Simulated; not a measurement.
# HfN (Fm-3m): calculation of the elastic constants in Python

A script is to give a calculation of the elastic constants; the system is HfN (Fm-3m).

Program: an electronic-structure code, driven from Python. Level of theory: DFT PBE, plane waves, PAW. These are calculated values, not measurements.

### Step 1. Starting point

Symmetry: Fm-3m, No. 225, cubic system. Conventional cell: a = 4.512 Å, b = 4.512 Å, c = 4.512 Å, α = 90.00°, β = 90.00°, γ = 90.00°. Hf (site symmetry m-3m) has 6 N at 2.26 Å in its first shell of neighbours. Around N (site symmetry m-3m) lie 6 Hf at 2.26 Å.

No structure file is read: the coordinates are typed or built in the script.

### Step 2. Script

hfn.py reads:

```python
"""Elastic constants of HfN."""

from dataclasses import replace
import warnings

import dft
import numpy as np

warnings.simplefilter("ignore", dft.DeckWarning)

hfn = (
    dft.Lattice.of([0.0, 2.256, 2.256], [2.256, 0.0, 2.256], [2.256, 2.256, 0.0])
    .atom("Hf", [0.0, 0.0, 0.0])
    .atom("N", [0.5, 0.5, 0.5])
)

setup = (
    hfn.calculation()
    .scf(tolerance=1e-10)
    .basis(470)
    .occupations(dft.OccupationsMethod.FERMI_DIRAC, width=0.1)  # the run then minimises F = E - TS
    .functional("PBE")
    .kpoints(19, 19, 19)  # sampling of the Brillouin zone
)
# relax, then strain
rest = setup.relax(cell=True).run(threads=1, pin="off").lattice
relaxed = dft.Crystal(lattice=dft.Lattice.of(rest.cell_ang))
for site in rest.sites:
    relaxed = relaxed.atom(site.symbol, site.position_frac)
setup = replace(setup, crystal=relaxed)
print("relaxed volume {:.3f} A^3".format(abs(np.linalg.det(rest.cell_ang))))
result = setup.elastic("relaxed-ion", amplitude=0.003).run(threads=1, pin="off")
elastic = result.elastic

print("C_ij (GPa), Voigt order xx yy zz yz xz xy")
for row in elastic.c_gpa:
    print(" ".join(f"{value:8.1f}" for value in row))
print("smallest eigenvalue of C:", round(elastic.stability.min_eigenvalue_gpa, 1), "GPa; tensor positive definite:", elastic.stability.min_eigenvalue_gpa > 0)
# averaged moduli need a positive definite tensor
if elastic.stability.min_eigenvalue_gpa > 0:
    m = elastic.moduli
    anisotropy = 5 * m.g_voigt_gpa / m.g_reuss_gpa + m.k_voigt_gpa / m.k_reuss_gpa - 6
    print(f"Voigt K {m.k_voigt_gpa:.1f} G {m.g_voigt_gpa:.1f}; Reuss K {m.k_reuss_gpa:.1f} G {m.g_reuss_gpa:.1f}; universal anisotropy index {anisotropy:.3f}")
```

### Step 3. The input behind the calls

The package turns the script's settings into the engine's input (first run):

```yaml
crystal:
  lattice:
    - [0.0, 2.256, 2.256]
    - [2.256, 0.0, 2.256]
    - [2.256, 2.256, 0.0]
  atoms:
    - { symbol: Hf, position: [0.0, 0.0, 0.0] }
    - { symbol: "N", position: [0.5, 0.5, 0.5] }
basis:
  ecutwfc: 470.0
kpoints:
  mp_grid:
    grid: [19, 19, 19]
hamiltonian:
  xc: pbe
scf:
  convergence:
    dr2_threshold: 1.0e-10
  occupations:
    method: fermi_dirac
    width: 0.1
relax:
  cell: {}
```

### Step 4. Launch

Run with:

```bash
$ python hfn.py
```

The program printed:

```text
relaxed volume 23.513 A^3
C_ij (GPa), Voigt order xx yy zz yz xz xy
   575.2    106.9    106.9      0.0      0.0      0.0
   106.9    575.2    106.9      0.0      0.0      0.0
   106.9    106.9    575.2      0.0      0.0      0.0
    -0.0     -0.0      0.0    118.8     -0.0      0.0
    -0.0     -0.0      0.0      0.0    118.8      0.0
    -0.0      0.0     -0.0     -0.0      0.0    118.8
smallest eigenvalue of C: 118.8 GPa; tensor positive definite: True
Voigt K 263.0 G 165.0; Reuss K 263.0 G 148.0; universal anisotropy index 0.573
```

It took 3.5 min on 1 thread of Arm Neoverse V1, shared host; peak memory 0.84 GiB.

### Step 5. What changed from run to run

The engine's inputs for the other runs:

Run 2, against run 1:

```diff
@@ -3,3 +3,3 @@
-    - [0.0, 2.256, 2.256]
-    - [2.256, 0.0, 2.256]
-    - [2.256, 2.256, 0.0]
+    - [-1.0270359253045988e-34, 2.273838966101004, 2.273838966101004]
+    - [2.273838966101004, -4.077093778204204e-33, 2.273838966101004]
+    - [2.273838966101004, 2.273838966101004, -5.095372032895589e-34]
@@ -7 +7 @@
-    - { symbol: Hf, position: [0.0, 0.0, 0.0] }
+    - { symbol: Hf, position: [1.6673678735098555e-36, -1.0004207241065707e-36, -2.3343150229126726e-36] }
@@ -22,2 +22,3 @@
-relax:
-  cell: {}
+elastic:
+  mode: relaxed_ion
+  amplitude: 0.003
```

A comment line of the script is reworded here; the code is as run.

### Step 6. The engine's runs

From the records of these 2 runs:

| run | kind of run | energy from run 2 (meV/atom) | final volume (Å³/atom) | pressure (GPa) | SCF cycles in all | CPU time (s) |
| --- | --- | --- | --- | --- | --- | --- |
| 1 | relaxation | 0.00 | 11.76 | 0.02 | 37 | 34 |
| 2 | elastic constants | 0.00 | 11.76 | 0.02 | 43 | 170 |

Energies are free energies F = E - TS of the smeared occupations. 

### Step 7. Path of the relaxation of run 1

Step by step:

```csv
step,E - E(step 1) (eV/cell),largest force component (eV/Å),pressure (GPa),volume (Å³)
1,0.0000,0.0000,6.56,22.96
2,-0.0082,0.0000,-2.94,23.78
3,-0.0108,0.0000,-0.11,23.52
4,-0.0108,0.0000,0.00,23.51
5,-0.0110,0.0000,0.02,23.51
```

Step 1 is the start. Step 5 repeats the geometry before it on a plane-wave basis chosen anew for that cell, so its energy need not be comparable with the rows above.

Lengths and angles in the start's conventional setting:

|  | before | after | change |
| --- | --- | --- | --- |
| a (Å) | 4.512 | 4.548 | +0.8 % |
| b (Å) | 4.512 | 4.548 | +0.8 % |
| c (Å) | 4.512 | 4.548 | +0.8 % |
| volume (Å³/atom) | 11.48 | 11.76 | +2.4 % |
| shortest distance (Å) | 2.256 | 2.274 | +0.8 % |
| space group (0.01 Å) | Fm-3m | Fm-3m | same |

The run keeps the 48 symmetry operations of the start, so it could not have lowered the symmetry.

### Step 8. The elastic tensor

C in GPa, Voigt order xx yy zz yz xz xy:

```
575.2 106.9 106.9   0.0   0.0   0.0
106.9 575.2 106.9   0.0   0.0   0.0
106.9 106.9 575.2   0.0   0.0   0.0
  0.0   0.0   0.0 118.8   0.0   0.0
  0.0   0.0   0.0   0.0 118.8   0.0
  0.0   0.0   0.0   0.0   0.0 118.8
```

Its eigenvalues (GPa): 118.8, 118.8, 118.8, 468.3, 468.3, 789.1.

### Step 9. Summary of results

| quantity | value |
| --- | --- |
| runs compared | 2 |
| moves of the relaxation of run 1 | 3 |
| energy gained in run 1 (ahead of the last change of basis) | 5.4 meV/atom |
| last largest force component of run 1 | 0.0000 eV/Å |
| relaxed conventional cell of run 1 | a = 4.548 Å, b = 4.548 Å, c = 4.548 Å, α = 90.00°, β = 90.00°, γ = 90.00° |
| space group at the end of run 1 | Fm-3m |
| bulk modulus (Hill) | 263.0 GPa |
| shear modulus (Hill) | 156.5 GPa |
| least eigenvalue of C | 118.8 GPa |

In words: The dearest, run 2 (elastic constants), took some 5 times as long as run 1 (relaxation). In run 1, over 3 moves the cell grew by 2.4 % in volume, and the space group stayed Fm-3m. All eigenvalues of C are positive, so the cell resists every small strain. The ratio K/G is 1.68, on the brittle side of Pugh's 1.75. Notes:
- The run is spin-unpolarised.
- A positive definite tensor excludes instabilities under uniform strain alone; phonons elsewhere in the zone can still be imaginary.
- Spin-orbit coupling, which matters for elements this heavy, is left out.
- Shear constants of a metal converge slowly with the k-point mesh and can be wrong in sign on a coarse one; the constants belong to the cell that was strained.
